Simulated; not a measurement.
# Mo2N (P-1): relaxation of the atoms with PBE

Aim: the relaxation of the atoms of Mo2N with PBE.

Everything below comes from runs of the program. Logs are shortened: lines on timing, memory, paths and dates and some standing lists are left out, and cuts for length are marked.

## (1) The cell of the first run

The typed cell holds 3 atoms: a = 5.263 Å, b = 5.281 Å, c = 5.272 Å, α = 32.26°, β = 31.19°, γ = 31.73°.

The cell comes from a database or a generator and needn't be the stable form of this composition.

## (2) Relaxation of the atoms, PBE (strained by -4 %)

input.yaml

```yaml
crystal:
  lattice:
    - [1.4241444747, 0.80301978, 5.0020960731]
    - [-1.4574178909, 0.8606510274, 5.0020960731]
    - [0.0332734162, -1.6636708075, 5.0020960731]
  atoms:
    - { symbol: Mo, position: [0.75710852, 0.75710852, 0.75710852] }
    - { symbol: Mo, position: [0.24289148, 0.24289148, 0.24289148] }
    - { symbol: "N", position: [0.0, 0.0, 0.0] }
hamiltonian:
  xc: pbe
  pseudopotentials: { kind: paw }
kpoints:
  mp_grid: { grid: [11, 11, 11] }
scf:
  occupations: { method: fermi_dirac, width: 0.05 }
output:
  forces: true
  stress: true
  eigenvalues: true
relax:
  f_tol: 0.01
  max_steps: 40
```

Potentials or basis: built-in PAW.

On the command line:

```console
dft run input.yaml --threads 2 --pin off --max-ram 5632MiB --backend cpu --events-out ev --progress --plain --runs-dir out
```

Output:

```text
Warning: output.stress: scf.convergence.dr2_threshold = 1e-7 eV (the SCF's general default) is looser than the 3e-10 eV advised for a printed stress (1e-10 eV for each atom of the cell: 3). What an SCF threshold leaves in a stress goes as its square root, and in the free energy as the threshold itself, and one threshold admits the most on a small cell: of the crystals measured, under no hybrid functional and no lock of the moments, on runs that ended without the residual-converged pass, on stresses that held no estimate of that error, the worst erred by over 100 MPa in a component at 1e-7 eV an atom and by under 5 at 1e-10. Every solve of this run answers to scf.convergence.dr2_threshold, and the tensor of one is reported: a single SCF on the reported geometry and on this run's grids (its basis.xc_grid and basis.ecutrho_ratio typed), with scf.convergence.dr2_threshold at 3e-10 eV or tighter, prints it and tightens no other solve. Else set scf.convergence.dr2_threshold to 3e-10 eV or tighter. The threshold is an SCF's pass mark: one that does not reach it within its budget of iterations ends unconverged, or closes short of it on a stop that the run arms, and scf.convergence.dr2_threshold's page says what that costs each kind of run
Warning: RAYON_NUM_THREADS=2 ignored (pool sized by the plan → 2); use --threads N
basis.fft_grid_basis auto: the FFT boxes are laid along the combinations [[1, 0, -1], [-1, 1, 0], [1, 0, 0]] of the cell's own vectors, 2.832, 2.882 and 5.263 Å long. The dense box has 20×20×36 points. Along the cell's own vectors, as sized, it would have 36×36×36, 3.24 times as many. basis.fft_grid_basis: typed keeps the cell's own vectors: state it where this run's energies or levels are differenced outside the engine with another run's, or held beside a run that keeps those vectors.
Engine: dft, aarch64-unknown-linux-gnu
Pseudopotentials: kind: paw
Pseudopotential: Mo, paw, valence charge 14, recommended cutoff 420 eV (normal), Mo.paw
Pseudopotential: N, paw, valence charge 5, recommended cutoff 420 eV (normal), N.paw
Functional definition: PBE
  parameter kappa = 0.804
  parameter beta = 0.06672455060314922
  exchange = pbe_x(kappa = kappa, mu = beta*pi^2/3)
  correlation = pbe_c(beta = beta)
Crystal: 3 atoms, lattice volume = 35.955 Å³
Basis set: ecut = 420 eV, 693 PW (Γ), FFT grids on a1−a3, −a1+a2, a1, exchange–correlation on 40×40×72 points (8 copies of the dense FFT grid, shifted against one another)
Bands: 21, of which v1, the nominal top of the filled ones, is band 17 counted from 1 (16 counted from 0)
Symmetry: 2 space group operations
Space group: P-1 (ITA 2), of the structure as read, at distance tolerance 3.3e-5 Å
k-points: 666 of 1331
Non-local potential: Mo, projectors of the file, l = 0: 3, l = 1: 2, l = 2: 2, l = 3: 1
Non-local potential: N, projectors of the file, l = 0: 2, l = 1: 2, l = 2: 1
PAW form: soft (Blöchl's): semilocal exchange-correlation on the pseudo side does not see the compensation charge
PAW one-centre angular grid: Mo, 590 points (default); XC on 64 Gauss nodes
PAW one-centre angular grid: N, 110 points (default); XC on 64 Gauss nodes
Initial density: superposition of atomic densities (neutral atoms: chi_scale 0, normalization atom), corrected by the library's trained network
Initial wavefunctions: pseudopotential atomic-orbital guess
Functional: x = pbe(κ = 0.804, μ = 0.2195149727645171), c = pbe(β = 0.06672455060314922)
SCF iter   1: F=—  HF=-10296.760655 eV  |F-HF|=—  |Δ(HF+E_count)|=         —  Δρ=1.53e-2  dr2=9.54e-2  ethr=1.77e-3  ⟨swp⟩=5.7  Hψ=63557  notcnv=0
preconditioner: auto → Kerker (q_TF=auto, 2.690 Å⁻¹)  [metal: Δε(μ)=0.002 eV  Ē_g=7.296 eV  σ=0.050 eV  W_gap=0.01  n_scr=14 (ndim 8)  ℏωp=25.5 eV  f_vac=0.000  D(μ)=1.61/eV (n_scr^D=16)]
SCF iter   2: F=—  HF=-10296.749976 eV  |F-HF|=—  |Δ(HF+E_count)|=   1.07e-2  Δρ=6.99e-3  dr2=2.13e-2  ethr=2.89e-4  ⟨swp⟩=1.9  Hψ=20772  notcnv=0  defer=2
SCF iter   3: F=—  HF=-10296.747683 eV  |F-HF|=—  |Δ(HF+E_count)|=   2.29e-3  Δρ=1.60e-3  dr2=1.30e-3  ethr=6.45e-5  ⟨swp⟩=2.0  Hψ=16994  notcnv=0  defer=2
[... 52 lines left out ...]
SCF iter   5: F=-10296.752676 eV  HF=-10296.752676 eV  |F-HF|=0.00e0  |Δ(HF+E_count)|=  1.82e-12  Δρ=4.93e-8  dr2=2.05e-13  ethr=1.00e-12  ⟨swp⟩=1.0  Hψ=13985  notcnv=0
SCF iter   6: F=-10296.752676 eV  HF=-10296.752676 eV  |F-HF|=5.46e-12  |Δ(HF+E_count)|=  1.82e-12  Δρ=2.69e-8  dr2=1.96e-13  ethr=1.00e-12  ⟨swp⟩=1.0  Hψ=30635  notcnv=0
SCF 5 converged in 6 iterations: F = -10296.752676 eV  dr2 = 1.96e-13
relax step   5: F+E_penalty+E_count = -10296.75267558 eV  Δ(F+E_penalty+E_count) = -1.455e-11 eV  max|allowed force component| = 3.766e-3 eV/Å  Δτ_max = 0.0000 Å  (6 SCF iters, accepted)
SCF converged after 6 iterations
Free energy (F): -10296.752676 eV
Harris-Foulkes:  -10296.752676 eV  (|F-HF|=5.46e-12)
Internal energy: -10296.738631 eV  (E = F + TS)
E sigma→0 (E₀):  -10296.745653 eV
Entropy (-TS):   -0.014045 eV (-4.682 meV/atom)
Fermi energy:    20.777336 eV
--- Per-component energies (eV) ---
  E_band       = -76.504078
  E_kinetic    = 1014.691022
  E_local      = -1675.033486  (includes V_loc(G=0)·N_el)
  E_nonlocal   = 330.268257
  E_hartree    = 547.672753
  E_xc         = -427.799725
  E_vxc        = -535.531679  (∫ρ·V_xc dr)
  E_paw        = -6529.344597  (= ΣΔE_a)
  E_vpaw       = -306.243875  (= ΣTr[D̂ρ^β])
  E_aug_tail   = 0.000179  (compensation charges beyond the density's cutoff)
  E_ewald      = -3557.193035
  E_smearing   = -0.014045  (= −TS)
  E_closure    = 0.000000  (closes the sum)
  Σ components = -10296.752676   (vs F -10296.752676, Δ=0.00e0)
--- Forces (eV/Å), atoms counted from 1 ---
  atom   1  Mo    -0.00152235     0.00135836     0.00376611
  atom   2  Mo     0.00152235    -0.00135836    -0.00376611
  atom   3  N      0.00000000     0.00000000     0.00000000
  max |Σ_I F_I| component: 0.00e0 eV/Å
--- Stress (GPa, compression-positive) ---
        3.224321       4.372815      -0.971592
        4.372815       3.925637      -0.374450
       -0.971592      -0.374450      -0.166238
  P = ⅓ Tr σ = 2.3279 GPa (23.279 kbar)
--- Band table (eV; the first three rows and the last of 666) ---
  k-point 0: bands = ["-40.7310", "-40.5911", "-15.3102", "-14.3848", "-14.3599", "-14.2921", "-14.2743", "-14.1969", "3.9319", "13.0439", "15.4630", "15.9276", "16.7093", "18.9453", "19.0164", "19.6040", "20.3086", "21.0735", "21.3460", "21.4285", "22.0571"]
  k-point 1: bands = ["-40.7183", "-40.5838", "-15.2784", "-14.4493", "-14.3575", "-14.3335", "-14.3189", "-14.2409", "4.0174", "13.2180", "15.1567", "15.7711", "17.0574", "18.9199", "19.1001", "19.5838", "19.6869", "21.1236", "21.2199", "21.8470", "22.3342"]
  k-point 2: bands = ["-40.6835", "-40.5648", "-15.1892", "-14.6277", "-14.5248", "-14.3977", "-14.3619", "-14.2997", "4.2341", "13.6178", "14.4774", "15.7428", "17.3308", "18.4754", "19.0061", "19.2065", "19.9386", "21.2443", "21.2775", "22.0213", "23.3218"]
  k-point 665: bands = ["-40.5421", "-40.5085", "-15.2397", "-15.1683", "-14.7243", "-14.6084", "-14.5668", "-14.5046", "4.8590", "13.0890", "13.5962", "15.2658", "16.5467", "17.8305", "19.5604", "19.9569", "20.2547", "23.2583", "23.5135", "23.7197", "24.1489"]
--- Relaxed structure (5 steps of the walk, 5 accepted, 0 SCFs on fresh bases) ---
  F+E_penalty+E_count = -10296.75267558 eV   max|allowed force component| = 3.766e-3 eV/Å
  atoms:
    - { symbol: Mo, position: [0.7673949954473109, 0.7475773817241063, 0.7558445071186013] }
    - { symbol: Mo, position: [0.23260500455268873, 0.2524226182758936, 0.24415549288139846] }
    - { symbol: N, position: [0.0, 0.0, 0.0] }
```

It took 51 s on 2 threads of Arm Neoverse V2, shared host; peak memory 0.66 GiB.

Results:

* Free energy: -10296.7527 eV
* Energy gained by relaxing: 1.8 meV/atom
* Ionic steps: 5
* Pressure after relaxing: 2.3 GPa
* Largest force after relaxing: 0.004 eV/Å
* Band gap on the k mesh: none (metal or under the smearing width)

Forces on the atoms (eV/Å):
```
Mo  -0.002  0.001  0.004
Mo   0.002 -0.001 -0.004
N    0.000  0.000  0.000
```

Stress tensor (GPa, compression positive):
```
 3.22  4.37 -0.97
 4.37  3.93 -0.37
-0.97 -0.37 -0.17
```

Step by step:
| step | energy change (eV) | largest force (eV/Å) |
| --- | --- | --- |
| 1 | 0.0000 | 0.1969 |
| 2 | -0.0037 | 0.1152 |
| 3 | -0.0052 | 0.0394 |
| 4 | -0.0053 | 0.0043 |
| 5 | -0.0053 | 0.0043 |

Final structure:
```
Mo N
1.0
     1.42414    0.80302    5.00210
    -1.45742    0.86065    5.00210
     0.03327   -1.66367    5.00210
Mo N
2 1
Direct
  0.76739 0.74758 0.75584
  0.23261 0.25242 0.24416
  0.00000 0.00000 0.00000
```

Caveat: the thresholds are loose for stress.
